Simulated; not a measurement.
# CuO2 (Cmcm): band structure with PBE

Aim: the band structure of CuO2 with PBE.

Program: an electronic-structure code. These are calculated values, not measurements. Logs are shortened: lines on timing, memory, paths and dates and some standing lists are left out, and cuts for length are marked.

## (1) The crystal as given

It takes space group Cmcm (No. 63, orthorhombic). Conventional cell: a = 2.825 Å, b = 10.421 Å, c = 4.343 Å, α = 90.00°, β = 90.00°, γ = 90.00°. Around Cu (site symmetry m2m) lie 4 O at 1.86 to 1.90 Å. Around O (site symmetry m2m) lie 2 Cu at 1.90 Å. Around O (site symmetry m2m) lie 2 Cu at 1.86 Å.

The cell comes from a database or a generator and needn't be the stable form of this composition.

## (2) Band structure, PBE

input.yaml

```yaml
crystal:
  lattice:
    - [1.412615, -5.210747, 0.0]
    - [1.412615, 5.210747, 0.0]
    - [0.0, 0.0, 4.343424]
  atoms:
    - { symbol: Cu, position: [0.167253, 0.832747, 0.75] }
    - { symbol: Cu, position: [0.832747, 0.167253, 0.25] }
    - { symbol: O, position: [0.78897, 0.21103, 0.75] }
    - { symbol: O, position: [0.21103, 0.78897, 0.25] }
    - { symbol: O, position: [0.551486, 0.448514, 0.75] }
    - { symbol: O, position: [0.448514, 0.551486, 0.25] }
hamiltonian:
  xc: pbe
  pseudopotentials: { kind: paw }
kpoints:
  mp_grid: { grid: [10, 10, 6] }
  band_path:
    path:
      - [[0.0, 0.0, 0.0], [0.2683733209, 0.2683733209, 0.0], [0.0, 0.5, 0.0], [0.0, 0.5, 0.5], [0.2683733209, 0.2683733209, 0.5], [0.0, 0.0, 0.5], [0.0, 0.0, 0.0], [-0.5, 0.5, 0.0], [-0.2683733209, 0.7316266791, 0.0], [-0.2683733209, 0.7316266791, 0.5], [-0.5, 0.5, 0.5], [-0.5, 0.5, 0.0]]
      - [[0.0, 0.0, 0.5], [-0.5, 0.5, 0.5]]
    npoints: 14
scf:
  occupations: { method: fermi_dirac, width: 0.05 }
  n_extra_bands: 15
output:
  forces: true
  stress: true
  eigenvalues: true
  fatbands: false
```

Potentials or basis: built-in PAW.

Run with:

```console
> dft run input.yaml --threads 2 --pin off --max-ram 5632MiB --backend cpu --events-out ev --progress --plain --runs-dir out
```

Output:

```text
Warning: RAYON_NUM_THREADS=2 ignored (pool sized by the plan → 2); use --threads N
scf.n_extra_bands = 15 over 31 filled bands (N_el = 62.0): the run solves 46 bands
Engine: dft, x86_64-unknown-linux-gnu
Pseudopotentials: kind: paw
Pseudopotential: Cu, paw, valence charge 19, recommended cutoff 420 eV (normal), Cu.paw
Pseudopotential: O, paw, valence charge 6, recommended cutoff 420 eV (normal), O.paw
Functional definition: PBE
  parameter kappa = 0.804
  parameter beta = 0.06672455060314922
  exchange = pbe_x(kappa = kappa, mu = beta*pi^2/3)
  correlation = pbe_c(beta = beta)
Crystal: 6 atoms, lattice volume = 63.942 Å³
Basis set: ecut = 420 eV, 1259 PW (Γ), exchange–correlation on 80×80×60 points (8 copies of the dense FFT grid, shifted against one another)
Bands: 46, of which v1, the nominal top of the filled ones, is band 31 counted from 1 (30 counted from 0)
Symmetry: 8 space group operations
Space group: Cmcm (ITA 63), of the structure as read, at distance tolerance 4.0e-5 Å
k-points: 124 of 600
Non-local potential: Cu, projectors of the file, l = 0: 3, l = 1: 2, l = 2: 3, l = 3: 1
Non-local potential: O, projectors of the file, l = 0: 2, l = 1: 2, l = 2: 1
PAW form: soft (Blöchl's): semilocal exchange-correlation on the pseudo side does not see the compensation charge
PAW one-centre angular grid: Cu, 590 points (default); XC on 64 Gauss nodes
PAW one-centre angular grid: O, 110 points (default); XC on 64 Gauss nodes
Initial density: superposition of atomic densities (neutral atoms: chi_scale 0, normalization atom), corrected by the library's trained network
Initial wavefunctions: pseudopotential atomic-orbital guess
Functional: x = pbe(κ = 0.804, μ = 0.2195149727645171), c = pbe(β = 0.06672455060314922)
SCF iter   1: F=—  HF=-15510.322667 eV  |F-HF|=—  |Δ(HF+E_count)|=         —  Δρ=9.88e-3  dr2=4.72e-2  ethr=1.77e-3  ⟨swp⟩=5.2  Hψ=21940  notcnv=0  defer=236
preconditioner: auto → LDOS  [metal: Δε(μ)=0.004 eV  Ē_g=17.206 eV  σ=0.050 eV  W_gap=0.02  n_scr=14 (ndim 8)  ℏωp=31.5 eV  f_vac=0.120  D(μ)=4.50/eV (n_scr^D=44)  β→1.0]
SCF iter   2: F=—  HF=-15510.319144 eV  |F-HF|=—  |Δ(HF+E_count)|=   3.52e-3  Δρ=3.41e-3  dr2=3.91e-3  ethr=7.61e-5  ⟨swp⟩=2.1  Hψ=8075  notcnv=0  defer=800
SCF iter   3: F=—  HF=-15510.319613 eV  |F-HF|=—  |Δ(HF+E_count)|=   4.69e-4  Δρ=3.16e-3  dr2=5.15e-3  ethr=6.30e-6  ⟨swp⟩=2.2  Hψ=7450  notcnv=0  defer=800
SCF iter   4: F=—  HF=-15510.319119 eV  |F-HF|=—  |Δ(HF+E_count)|=   4.95e-4  Δρ=7.69e-4  dr2=3.68e-4  ethr=6.30e-6  ⟨swp⟩=1.7  Hψ=6151  notcnv=0  defer=800
SCF iter   5: F=—  HF=-15510.319090 eV  |F-HF|=—  |Δ(HF+E_count)|=   2.83e-5  Δρ=5.77e-4  dr2=1.51e-4  ethr=5.94e-7  ⟨swp⟩=2.5  Hψ=7890  notcnv=0  defer=800
SCF iter   6: F=—  HF=-15510.319074 eV  |F-HF|=—  |Δ(HF+E_count)|=   1.61e-5  Δρ=1.43e-4  dr2=9.93e-6  ethr=2.44e-7  ⟨swp⟩=1.0  Hψ=4906  notcnv=0  defer=800
SCF iter   7: F=—  HF=-15510.319173 eV  |F-HF|=—  |Δ(HF+E_count)|=   9.92e-5  Δρ=5.26e-5  dr2=1.32e-6  ethr=1.60e-8  ⟨swp⟩=1.0  Hψ=4904  notcnv=0  defer=800
SCF iter   8: F=-15510.319173 eV  HF=-15510.319173 eV  |F-HF|=5.19e-8  |Δ(HF+E_count)|=   1.18e-7  Δρ=9.08e-6  dr2=6.21e-8  ethr=1.61e-10  ⟨swp⟩=8.6  Hψ=28227  notcnv=0
SCF 1 converged in 8 iterations: F = -15510.319173 eV  dr2 = 6.21e-8
NSCF: frozen V_eff on 170 k-points
SCF converged after 8 iterations
Free energy (F): -15510.319173 eV
Harris-Foulkes:  -15510.319173 eV  (|F-HF|=5.19e-8)
Internal energy: -15510.280689 eV  (E = F + TS)
E sigma→0 (E₀):  -15510.299931 eV
Entropy (-TS):   -0.038484 eV (-6.414 meV/atom)
Fermi energy:    7.464719 eV
--- Per-component energies (eV) ---
  E_band       = -1111.982945
  E_kinetic    = 1275.896942
  E_local      = -12229.382265  (includes V_loc(G=0)·N_el)
  E_nonlocal   = 945.245261
  E_hartree    = 5242.539034
  E_xc         = -469.341491
  E_vxc        = -601.087582  (∫ρ·V_xc dr)
  E_paw        = -3925.295477  (= ΣΔE_a)
  E_vpaw       = -987.732257  (= ΣTr[D̂ρ^β])
  E_aug_tail   = 0.009530  (compensation charges beyond the density's cutoff)
  E_ewald      = -6349.952223
  E_smearing   = -0.038484  (= −TS)
  E_closure    = 0.000000  (closes the sum)
  Σ components = -15510.319173   (vs F -15510.319173, Δ=0.00e0)
--- Forces (eV/Å), atoms counted from 1 ---
  atom   1  Cu     0.00000000     0.05444383     0.00000000
  atom   2  Cu     0.00000000    -0.05444383    -0.00000000
  atom   3  O      0.00000000     0.24882002     0.00000000
  atom   4  O      0.00000000    -0.24882002    -0.00000000
  atom   5  O      0.00000000    -0.08226950     0.00000000
  atom   6  O      0.00000000     0.08226950    -0.00000000
  max |Σ_I F_I| component: 2.78e-17 eV/Å
--- Stress (GPa, compression-positive) ---
       -2.810067      -0.000000      -0.000000
       -0.000000      -1.692249      -0.000000
       -0.000000      -0.000000      -0.578429
  P = ⅓ Tr σ = -1.6936 GPa (-16.936 kbar)
--- Band table (eV; the first three rows and the last of 124) ---
  k-point 0: bands = ["-106.1816", "-106.1812", "-63.7819", "-63.7806", "-63.6747", "-63.6723", "-63.0546", "-63.0506", "-11.7636", "-10.2589", "-10.0969", "-9.4626", "1.3096", "1.5049", "1.5422", "1.7437", "1.8703", "3.2381", "4.0782", "4.1810", "4.3286", "4.5337", "4.8345", "5.0981", "5.1270", "5.7705", "6.0395", "6.1029", "6.3575", "6.3989", "6.8396", "7.3628", "8.4500", "8.7320", "13.4446", "17.7091", "18.4586", "19.0720", "19.3087", "20.4104", "23.3071", "24.0587", "24.3803", "26.0162", "27.2742", "27.2938"]
  k-point 1: bands = ["-106.1815", "-106.1812", "-63.7818", "-63.7807", "-63.6746", "-63.6725", "-63.0544", "-63.0509", "-11.6725", "-10.3711", "-10.0519", "-9.5011", "1.2038", "1.4608", "1.6690", "1.7507", "1.8608", "3.3865", "3.8659", "4.1277", "4.3172", "4.4734", "4.8875", "5.2102", "5.2217", "5.3007", "5.7564", "6.1345", "6.3384", "7.0098", "7.1227", "7.2269", "8.4715", "8.7142", "13.8227", "17.6145", "17.8585", "18.9648", "19.7726", "20.4790", "22.8352", "24.2872", "25.1937", "26.2957", "26.8961", "27.1445"]
  k-point 2: bands = ["-106.1814", "-106.1813", "-63.7816", "-63.7809", "-63.6741", "-63.6729", "-63.0536", "-63.0516", "-11.4174", "-10.6679", "-9.9299", "-9.6102", "1.1353", "1.3445", "1.7711", "1.8353", "1.9408", "3.1481", "3.6781", "4.0421", "4.3010", "4.3753", "4.9775", "5.0477", "5.4102", "5.4842", "5.7014", "6.0442", "6.3247", "6.7582", "7.3771", "7.7593", "8.5272", "8.6651", "14.7918", "17.0761", "17.4470", "18.2363", "20.5267", "20.7776", "22.7146", "24.6108", "25.9624", "26.4639", "26.5163", "26.7990"]
  k-point 123: bands = ["-106.1814", "-106.1814", "-63.7813", "-63.7813", "-63.6735", "-63.6735", "-63.0526", "-63.0526", "-10.9359", "-10.9359", "-9.9326", "-9.9326", "1.8273", "1.8273", "1.8571", "1.8571", "2.3647", "2.3647", "3.5434", "3.5434", "4.2769", "4.2769", "4.8365", "4.8365", "5.3567", "5.3567", "5.5316", "5.5316", "6.8991", "6.8991", "7.5284", "7.5284", "8.6911", "8.6911", "16.8022", "16.8022", "17.1156", "17.1156", "22.1613", "22.1613", "23.2089", "23.2089", "24.3934", "24.3934", "26.2876", "26.2876"]
```

It took 7.2 s on 2 threads of Intel Xeon 6975P-C (Granite Rapids), shared host; peak memory 0.6 GiB.

Results:

```yaml
Free_energy: -15510.3192 eV
Pressure: -1.7 GPa
Largest_force: 0.249 eV/Å
Band_gap_on_the_k_mesh: none (metal or under the smearing width)
```

Forces on the atoms (eV/Å):
```
Cu   0.000  0.054  0.000
Cu   0.000 -0.054  0.000
O    0.000  0.249  0.000
O    0.000 -0.249  0.000
O    0.000 -0.082  0.000
O    0.000  0.082  0.000
```

Stress tensor (GPa, compression positive):
```
-2.81  0.00  0.00
 0.00 -1.69  0.00
 0.00  0.00 -0.58
```

Levels at the corners of the path, in eV from the Fermi level:
```csv
point,band 28,band 29,band 30,band 31,band 32,band 33,band 34,band 35
Γ,-1.36,-1.11,-1.07,-0.63,-0.10,0.99,1.27,5.98
X,-1.87,-1.81,-1.78,-1.27,0.31,0.59,0.60,9.95
S,-1.91,-1.88,-1.71,-1.35,0.33,0.63,0.71,10.13
R,-2.82,-0.79,-0.79,0.26,0.26,0.77,0.77,10.01
A,-2.84,-0.80,-0.80,0.23,0.23,0.73,0.73,10.04
Z,-1.66,-1.01,-1.01,0.28,0.28,1.13,1.13,8.54
Γ,-1.36,-1.11,-1.07,-0.63,-0.10,0.99,1.27,5.98
Y,-1.56,-1.24,-1.24,-0.99,0.35,1.14,1.27,7.50
X1,-1.87,-1.81,-1.78,-1.27,0.31,0.59,0.60,9.95
A1,-2.84,-0.80,-0.80,0.23,0.23,0.73,0.73,10.04
T,-1.93,-0.57,-0.57,0.06,0.06,1.23,1.23,9.34
Y,-1.56,-1.24,-1.24,-0.99,0.35,1.14,1.27,7.50
Z,-1.66,-1.01,-1.01,0.28,0.28,1.13,1.13,8.54
T,-1.93,-0.57,-0.57,0.06,0.06,1.23,1.23,9.34
```

Caveat: the pressure holds a Pulay correction of +0.8 GPa for the finite cutoff; the run has no spin polarisation; semilocal functionals often make such compounds metallic where correlation or magnetic order opens a gap, which also shifts bond lengths. With open d or f shells a metallic result of PBE can be an artefact of self-interaction; +U or a hybrid may open a gap.
